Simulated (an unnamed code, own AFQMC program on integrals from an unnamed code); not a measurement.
**The selenium atom (triplet): quantum Monte Carlo beside coupled cluster, cc-pVDZ**

How near does AFQMC come to the top of the ladder for the selenium atom (triplet)?

Program: unnamed code, Gaussian basis, and an in-house AFQMC program on its integrals; all values are calculated. Level of theory: cc-pVDZ, frozen cores. These are calculated values, not measurements.

Plan: Full CI; PBE (unrestricted); r2SCAN (unrestricted); PBE0 (unrestricted); B3LYP (unrestricted); wB97M-V (unrestricted); B2PLYP (unrestricted); CCSD(T) on UHF; Full CI; Full CI (quintet); CCSDT(Q) on UHF; CCSDTQ on UHF; Phaseless AFQMC, CISD trial on UHF; Phaseless AFQMC, single-determinant trial on UHF.

1 further run of the same task is left out (it didn't finish).

## 1. The atom

A free atom, in its lowest state of this spin that the program finds. No spin-orbit coupling is included. The filled d shell of Se may be among the frozen orbitals whatever the setting's name suggests; the logs give the count.

1 atom, charge 0, spin multiplicity 3.

## 2. Full CI

The input, in.yaml:

```yaml
crystal:
  periodic: [false, false, false]
  atoms:
    - {symbol: Se, position_ang: [0.000000, 0.000000, 0.000000]}
basis:
  gaussian: {orbitals: cc-pVDZ}
magnetization: {spin_polarized: false, initial_magnetization: 2}
correlation: {method: fci, electrons: outside_noble_gas}
```

Run with:

```
dft run in.yaml --threads 1 --pin off --events-out ev --progress --plain --max-ram 15360MiB --backend cuda --devices 0, --max-vram 18GiB
```

The log of the run:

```text
Functional definition: HF
  name "HF"
  cite "Fock, Z. Phys. 61, 126 (1930) doi:10.1007/BF01340294"
  parent pbe
  exchange = exact_x
  correlation = 0
243 factors; integrals over basis functions are off by at most 4.8e-8 eV
mean field evaluation 1: about -65301.6086 eV, gradient 3.6e0 eV
mean field evaluation 2: about -65301.6087 eV, gradient 3.6e0 eV
mean field evaluation 4: about -65301.7071 eV, gradient 1.8e-1 eV
mean field evaluation 8: about -65301.7075 eV, gradient 5.8e-7 eV
mean field evaluation 16: about -65301.7075 eV, gradient 2.2e-6 eV
mean field evaluation 32: about -65301.7075 eV, gradient 5.2e-4 eV
mean field -65301.70751013 eV, -2399.7934879102 hartree, gradient 4.0e-6 eV, S^2 2.000000; 3 other end points of the search recorded, 0 dependent functions left out
14 core orbitals not correlated: weight in the atoms' cores, before any rotation towards them, 1.000 or more for the frozen orbitals, at most 0.000 for the correlated occupied ones
reference -65301.70751013 eV, -2399.7934879102 hartree; 4, 2 occupied and 9, 11 virtual orbitals, 243 factors
state -65304.20092299 eV, -2399.8851191427 hartree
Total energy: -65304.20092299 eV, -2399.8851191427 hartree
```

Run time: 18 s. Hardware: 1 × NVIDIA H100 80GB HBM3 with 1 thread of AMD EPYC 7R13 (Zen 3), shared host.

From the report: 10,212 determinants, symmetry B3g.

## 3. PBE (unrestricted)

The input, in.yaml:

```yaml
crystal:
  periodic: [false, false, false]
  atoms:
    - {symbol: Se, position_ang: [0.000000, 0.000000, 0.000000]}
basis:
  gaussian: {orbitals: cc-pVDZ}
magnetization: {spin_polarized: true, initial_magnetization: 2}
hamiltonian: {xc: {name: PBE}}
output: {orbitals: {seedname: orbitals}}
```

Run with:

```
dft run in.yaml --threads 1 --pin off --events-out ev --progress --plain --max-ram 5120MiB --backend cpu
```

The log of the run:

```text
Functional definition: PBE
  name "PBE"
  cite "Perdew, Burke & Ernzerhof, Phys. Rev. Lett. 77, 3865 (1996) doi:10.1103/PhysRevLett.77.3865"
  parent pbe
  parameter kappa = 0.804
  parameter beta = 0.06672455060314922
  exchange = pbe_x(kappa = kappa, mu = beta*pi^2/3)
  correlation = pbe_c(beta = beta)
193 factors; integrals over basis functions are off by at most 1.7e-5 eV
mean field evaluation 1: about -65337.1036 eV, gradient 2.9e0 eV
mean field evaluation 2: about -65337.1629 eV, gradient 1.1e0 eV
mean field evaluation 4: about -65337.1708 eV, gradient 2.0e-2 eV
mean field evaluation 8: about -65337.1707 eV, gradient 1.2e-4 eV
mean field evaluation 16: about -65337.1707 eV, gradient 2.4e-4 eV
mean field -65337.17070042 eV, -2401.0967361154 hartree, gradient 3.8e-6 eV, S^2 2.001495; 2 other end points of the search recorded, 0 dependent functions left out
reference -65337.17071842 eV, -2401.0967367770 hartree; 18, 16 occupied and 9, 11 virtual orbitals, 193 factors
Total energy: -65337.17071842 eV, -2401.0967367770 hartree
```

It took 0.48 s on 1 thread of AMD EPYC 7R13 (Zen 3), shared host.

From the report: ⟨S²⟩ of the determinant 2.001 (pure triplet: 2.00).

## 4. r2SCAN (unrestricted)

Edit in.yaml of step 3 so:

```diff
@@ -7,3 +7,2 @@
 magnetization: {spin_polarized: true, initial_magnetization: 2}
-hamiltonian: {xc: {name: PBE}}
-output: {orbitals: {seedname: orbitals}}
+hamiltonian: {xc: {name: r2SCAN}}
```

Launched as before.

The log of the run:

```text
Functional definition: r2SCAN
  name "r2SCAN"
  cite "Furness, Kaplan, Ning, Perdew & Sun, J. Phys. Chem. Lett. 11, 8208 (2020) doi:10.1021/acs.jpclett.0c02405"
  cite "Furness, Kaplan, Ning, Perdew & Sun, J. Phys. Chem. Lett. 11, 9248 (2020) doi:10.1021/acs.jpclett.0c03077"
  parent r2scan
  parameter k0 = 0.174
  parameter k1 = 0.065
  parameter a1 = 4.9479
  exchange = r2scan_x(k0 = k0, k1 = k1, a1 = a1)
  correlation = r2scan_c
193 factors; integrals over basis functions are off by at most 1.7e-5 eV
mean field evaluation 1: about -65346.6440 eV, gradient 2.8e0 eV
mean field evaluation 2: about -65346.7109 eV, gradient 7.6e-1 eV
mean field evaluation 4: about -65346.7142 eV, gradient 3.0e-2 eV
mean field evaluation 8: about -65346.7133 eV, gradient 4.1e-4 eV
mean field evaluation 16: about -65346.7133 eV, gradient 3.2e-4 eV
mean field -65346.71331459 eV, -2401.4474207179 hartree, gradient 2.6e-5 eV, S^2 2.003143; 2 other end points of the search recorded, 0 dependent functions left out
reference -65346.71332025 eV, -2401.4474209261 hartree; 18, 16 occupied and 9, 11 virtual orbitals, 193 factors
Total energy: -65346.71332025 eV, -2401.4474209261 hartree
```

Wall time 1.2 s (1 thread of AMD EPYC 7R13 (Zen 3), shared host).

From the report: ⟨S²⟩ of the determinant 2.003 (pure triplet: 2.00).

## 5. PBE0 (unrestricted)

Edit in.yaml of step 4 so:

```diff
@@ -7,2 +7,3 @@
 magnetization: {spin_polarized: true, initial_magnetization: 2}
-hamiltonian: {xc: {name: r2SCAN}}
+hamiltonian: {xc: {name: PBE0}}
+output: {orbitals: {seedname: orbitals}}
```

Launched as before.

The log of the run:

```text
Functional definition: PBE0
  name "PBE0"
  cite "Adamo & Barone, J. Chem. Phys. 110, 6158 (1999) doi:10.1063/1.478522"
  cite "Perdew, Burke & Ernzerhof, Phys. Rev. Lett. 77, 3865 (1996) doi:10.1103/PhysRevLett.77.3865"
  parent pbe
  parameter a = 0.25
  parameter kappa = 0.804
  parameter beta = 0.06672455060314922
  exchange = (1 - a)*pbe_x(kappa = kappa, mu = beta*pi^2/3) + a*exact_x
  correlation = pbe_c(beta = beta)
193 factors; integrals over basis functions are off by at most 1.7e-5 eV
mean field evaluation 1: about -65339.3213 eV, gradient 2.4e0 eV
mean field evaluation 2: about -65339.3690 eV, gradient 5.6e-1 eV
mean field evaluation 4: about -65339.3706 eV, gradient 1.8e-2 eV
mean field evaluation 8: about -65339.3707 eV, gradient 2.2e-4 eV
mean field -65339.37071363 eV, -2401.1775851099 hartree, gradient 1.2e-5 eV, S^2 2.002261; 0 other end points of the search recorded, 0 dependent functions left out
reference -65339.37072712 eV, -2401.1775856056 hartree; 18, 16 occupied and 9, 11 virtual orbitals, 193 factors
Total energy: -65339.37072712 eV, -2401.1775856056 hartree
```

It took 0.3 s on 1 thread of AMD EPYC 7R13 (Zen 3), shared host.

From the report: ⟨S²⟩ of the determinant 2.002 (pure triplet: 2.00).

## 6. B3LYP (unrestricted)

Edit in.yaml of step 5 so:

```diff
@@ -7,3 +7,2 @@
 magnetization: {spin_polarized: true, initial_magnetization: 2}
-hamiltonian: {xc: {name: PBE0}}
-output: {orbitals: {seedname: orbitals}}
+hamiltonian: {xc: {name: B3LYP}}
```

Same command.

The log of the run, shortened:

```text
Functional definition: B3LYP
  name "B3LYP"
  cite "Stephens, Devlin, Chabalowski & Frisch, J. Phys. Chem. 98, 11623 (1994) doi:10.1021/j100096a001"
  cite "Becke, Phys. Rev. A 38, 3098 (1988) doi:10.1103/PhysRevA.38.3098"
  cite "Lee, Yang & Parr, Phys. Rev. B 37, 785 (1988) doi:10.1103/PhysRevB.37.785"
  cite "Vosko, Wilk & Nusair, Can. J. Phys. 58, 1200 (1980) doi:10.1139/p80-159"
[...]
193 factors; integrals over basis functions are off by at most 1.7e-5 eV
[...]
mean field -65348.07573536 eV, -2401.4974887580 hartree, gradient 7.0e-6 eV, S^2 2.001578; 1 other end points of the search recorded, 0 dependent functions left out
reference -65348.07587276 eV, -2401.4974938073 hartree; 18, 16 occupied and 9, 11 virtual orbitals, 193 factors
Total energy: -65348.07587276 eV, -2401.4974938073 hartree
```

Run time: 0.55 s. Hardware: 1 thread of AMD EPYC 7R13 (Zen 3), shared host.

From the report: ⟨S²⟩ of the determinant 2.002 (pure triplet: 2.00).

## 7. wB97M-V (unrestricted)

Edit in.yaml of step 6 so:

```diff
@@ -7,2 +7,3 @@
 magnetization: {spin_polarized: true, initial_magnetization: 2}
-hamiltonian: {xc: {name: B3LYP}}
+hamiltonian: {xc: {name: wB97M-V}}
+output: {orbitals: {seedname: orbitals}}
```

The command is unchanged.

The log of the run, shortened:

```text
Functional definition: wB97M-V
  name "wB97M-V"
  cite "Mardirossian & Head-Gordon, J. Chem. Phys. 144, 214110 (2016) doi:10.1063/1.4952647"
  cite "Becke, J. Chem. Phys. 107, 8554 (1997) doi:10.1063/1.475007"
  cite "Vydrov & Van Voorhis, J. Chem. Phys. 133, 244103 (2010) doi:10.1063/1.3521275"
  # Of w^i u^j: cxij and so on, Table III.
[...]
  gx(w, u) = 1 - cx + cx01*u + cx10*w
  gss(w, u) = css00 + css04*u^4 + css10*w + css20*w^2 + css43*w^4*u^3
  gos(w, u) = cos00 + cos10*w + (cos20 + cos21*u)*w^2 + (cos60 + cos61*u)*w^6
[...]
      + integral(e_c_pw_mod_opposite_spin*gos(b97_w_opposite, b97_u_opposite)) + vv10(b, c)
193 factors; integrals over basis functions are off by at most 1.7e-5 eV
51 factors; integrals over basis functions are off by at most 8.3e-6 eV
[...]
mean field -65343.53925735 eV, -2401.3307762661 hartree, gradient 3.4e-5 eV, S^2 2.001822; 0 other end points of the search recorded, 0 dependent functions left out
reference -65343.53927754 eV, -2401.3307770077 hartree; 18, 16 occupied and 9, 11 virtual orbitals, 193 factors
Total energy: -65343.53927754 eV, -2401.3307770077 hartree
```

Run time: 1.1 s. Hardware: 1 thread of AMD EPYC 7R13 (Zen 3), shared host.

From the report: ⟨S²⟩ of the determinant 2.002 (pure triplet: 2.00).

## 8. B2PLYP (unrestricted)

The input, in.yaml:

```yaml
crystal:
  periodic: [false, false, false]
  atoms:
    - {symbol: Se, position_ang: [0.000000, 0.000000, 0.000000]}
basis:
  gaussian: {orbitals: cc-pVDZ}
magnetization: {spin_polarized: true, initial_magnetization: 2}
hamiltonian: {xc: {name: B2PLYP}}
correlation: {electrons: outside_noble_gas}
```

Same command.

The log of the run, shortened:

```text
Functional definition: B2PLYP
  name "B2PLYP"
  cite "Grimme, J. Chem. Phys. 124, 034108 (2006) doi:10.1063/1.2148954"
  cite "Becke, Phys. Rev. A 38, 3098 (1988) doi:10.1103/PhysRevA.38.3098"
  cite "Lee, Yang & Parr, Phys. Rev. B 37, 785 (1988) doi:10.1103/PhysRevB.37.785"
[...]
193 factors; integrals over basis functions are off by at most 1.7e-5 eV
[...]
mean field -65334.99548787 eV, -2401.0167985288 hartree, gradient 1.4e-6 eV, S^2 2.002980; 0 other end points of the search recorded, 0 dependent functions left out
14 core orbitals not correlated: weight in the atoms' cores, before any rotation towards them, 1.000 or more for the frozen orbitals, at most 0.000 for the correlated occupied ones
reference -65334.99557568 eV, -2401.0168017555 hartree; 4, 2 occupied and 9, 11 virtual orbitals, 193 factors
second order -2.39482700 eV of doubles, -0.00000000 eV of singles
Total energy: -65335.64217897 eV, -2401.0405639882 hartree
```

Wall time 0.33 s (1 thread of AMD EPYC 7R13 (Zen 3), shared host).

From the report: ⟨S²⟩ of the determinant 2.003 (pure triplet: 2.00).

## 9. CCSD(T) on UHF

The input, in.yaml:

```yaml
crystal:
  periodic: [false, false, false]
  atoms:
    - {symbol: Se, position_ang: [0.000000, 0.000000, 0.000000]}
basis:
  gaussian: {orbitals: cc-pVDZ}
magnetization: {spin_polarized: true, initial_magnetization: 2}
correlation: {method: ccsd_t, electrons: outside_noble_gas, hamiltonian_folder: ham}
```

Run with:

```
dft run in.yaml --threads 1 --pin off --events-out ev --progress --plain --max-ram 15360MiB --backend cuda --devices 0, --max-vram 18GiB
```

The log of the run, shortened:

```text
Functional definition: HF
  name "HF"
  cite "Fock, Z. Phys. 61, 126 (1930) doi:10.1007/BF01340294"
  parent pbe
[...]
193 factors; integrals over basis functions are off by at most 1.7e-5 eV
[...]
mean field -65301.80660996 eV, -2399.7971297618 hartree, gradient 1.7e-6 eV, S^2 2.006391; 4 other end points of the search recorded, 0 dependent functions left out
14 core orbitals not correlated: weight in the atoms' cores, before any rotation towards them, 1.000 or more for the frozen orbitals, at most 0.000 for the correlated occupied ones
reference -65301.80660996 eV, -2399.7971297618 hartree; 4, 2 occupied and 9, 11 virtual orbitals, 193 factors
second order -1.94278158 eV of doubles, -0.00000000 eV of singles
cycle   1  -2.27395960 eV  change   -3.3e-1 eV  update   3.7e-2
[...]
cycle   8  -2.37037740 eV  change   -2.5e-6 eV  update   4.1e-7
perturbative correction -0.02340348 eV, -0.0008600621 hartree
Total energy: -65304.20039084 eV, -2399.8850995867 hartree
```

Wall time 4.6 s (1 × NVIDIA H100 80GB HBM3 with 1 thread of AMD EPYC 7R13 (Zen 3), shared host).

From the report: ⟨S²⟩ of the determinant 2.006 (pure triplet: 2.00); correlation -2.3938 eV; T1 0.006; largest double amplitude 0.05.

This run also writes the integrals to the folder ham.

## 10. Full CI

The input, in.yaml:

```yaml
hamiltonian:
  integrals:
    folder: ../ham
correlation: {method: fci}
```

Same command.

The log of the run:

```text
Functional definition: HF
  name "HF"
  cite "Fock, Z. Phys. 61, 126 (1930) doi:10.1007/BF01340294"
  parent pbe
  exchange = exact_x
  correlation = 0
reference -65301.80660996 eV, -2399.7971297618 hartree; 4, 2 occupied and 9, 11 virtual orbitals, 193 factors
state -65304.20858503 eV, -2399.8854007175 hartree
Total energy: -65304.20858503 eV, -2399.8854007175 hartree
```

It took 2.4 s on 1 × NVIDIA H100 80GB HBM3 with 1 thread of AMD EPYC 7R13 (Zen 3), shared host.

From the report: 6,993 determinants.

## 11. Full CI (quintet)

The input, in.yaml:

```yaml
crystal:
  periodic: [false, false, false]
  atoms:
    - {symbol: Se, position_ang: [0.000000, 0.000000, 0.000000]}
basis:
  gaussian: {orbitals: cc-pVDZ}
magnetization: {spin_polarized: false, initial_magnetization: 4}
correlation: {method: fci, electrons: outside_noble_gas}
```

The command is unchanged.

The log of the run, shortened:

```text
Functional definition: HF
  name "HF"
  cite "Fock, Z. Phys. 61, 126 (1930) doi:10.1007/BF01340294"
  parent pbe
[...]
243 factors; integrals over basis functions are off by at most 4.8e-8 eV
[...]
a density is far from that of the atoms, so the factors are made again for it
245 factors; integrals over basis functions are off by at most 4.8e-8 eV
[...]
mean field -65288.03578953 eV, -2399.2910614451 hartree, gradient 3.6e-6 eV, S^2 6.000000; 5 other end points of the search recorded, 0 dependent functions left out
14 core orbitals not correlated: weight in the atoms' cores, before any rotation towards them, 1.000 or more for the frozen orbitals, at most 0.000 for the correlated occupied ones
reference -65288.03578953 eV, -2399.2910614451 hartree; 5, 1 occupied and 8, 12 virtual orbitals, 245 factors
state -65290.71002006 eV, -2399.3893376044 hartree
Total energy: -65290.71002006 eV, -2399.3893376044 hartree
```

Run time: 4.5 s. Hardware: 1 × NVIDIA H100 80GB HBM3 with 1 thread of AMD EPYC 7R13 (Zen 3), shared host.

From the report: 2,112 determinants, symmetry Au.

## 12. CCSDT(Q) on UHF

The input, in.yaml:

```yaml
crystal:
  periodic: [false, false, false]
  atoms:
    - {symbol: Se, position_ang: [0.000000, 0.000000, 0.000000]}
basis:
  gaussian: {orbitals: cc-pVDZ}
magnetization: {spin_polarized: true, initial_magnetization: 2}
correlation: {method: ccsdt_q, electrons: outside_noble_gas}
```

Same command.

The log of the run, shortened:

```text
Functional definition: HF
  name "HF"
  cite "Fock, Z. Phys. 61, 126 (1930) doi:10.1007/BF01340294"
  parent pbe
[...]
243 factors; integrals over basis functions are off by at most 4.8e-8 eV
[...]
mean field -65301.80661098 eV, -2399.7971297993 hartree, gradient 3.3e-6 eV, S^2 2.006391; 4 other end points of the search recorded, 0 dependent functions left out
14 core orbitals not correlated: weight in the atoms' cores, before any rotation towards them, 1.000 or more for the frozen orbitals, at most 0.000 for the correlated occupied ones
reference -65301.80661098 eV, -2399.7971297993 hartree; 4, 2 occupied and 9, 11 virtual orbitals, 243 factors
second order -1.94278693 eV of doubles, -0.00000000 eV of singles
cycle   1  -2.27396531 eV  change   -3.3e-1 eV  update   3.9e-2
[...]
cycle   9  -2.39912022 eV  change    2.0e-7 eV  update   6.1e-7
perturbative correction -0.00231008 eV, -0.0000848938 hartree
Total energy: -65304.20804128 eV, -2399.8853807350 hartree
```

Wall time 3 s (1 × NVIDIA H100 80GB HBM3 with 1 thread of AMD EPYC 7R13 (Zen 3), shared host).

From the report: ⟨S²⟩ of the determinant 2.006 (pure triplet: 2.00); correlation -2.4014 eV; T1 0.006; largest double amplitude 0.05.

## 13. CCSDTQ on UHF

Edit in.yaml of step 12 so:

```diff
@@ -7,2 +7,2 @@
 magnetization: {spin_polarized: true, initial_magnetization: 2}
-correlation: {method: ccsdt_q, electrons: outside_noble_gas}
+correlation: {method: ccsdtq, electrons: outside_noble_gas}
```

The command is unchanged.

The log of the run, shortened:

```text
Functional definition: HF
  name "HF"
  cite "Fock, Z. Phys. 61, 126 (1930) doi:10.1007/BF01340294"
  parent pbe
[...]
243 factors; integrals over basis functions are off by at most 4.8e-8 eV
[...]
mean field -65301.80661098 eV, -2399.7971297993 hartree, gradient 3.3e-6 eV, S^2 2.006391; 4 other end points of the search recorded, 0 dependent functions left out
14 core orbitals not correlated: weight in the atoms' cores, before any rotation towards them, 1.000 or more for the frozen orbitals, at most 0.000 for the correlated occupied ones
reference -65301.80661098 eV, -2399.7971297993 hartree; 4, 2 occupied and 9, 11 virtual orbitals, 243 factors
second order -1.94278693 eV of doubles, -0.00000000 eV of singles
cycle   1  -2.27396583 eV  change   -3.3e-1 eV  update   3.9e-2
[...]
cycle  10  -2.40192085 eV  change    1.8e-7 eV  update   2.3e-7
Total energy: -65304.20853183 eV, -2399.8853987625 hartree
```

Wall time 5.5 s (1 × NVIDIA H100 80GB HBM3 with 1 thread of AMD EPYC 7R13 (Zen 3), shared host).

From the report: ⟨S²⟩ of the determinant 2.006 (pure triplet: 2.00); correlation -2.4019 eV; T1 0.006; largest double amplitude 0.05.

(Part 1 of 2 ends here.)
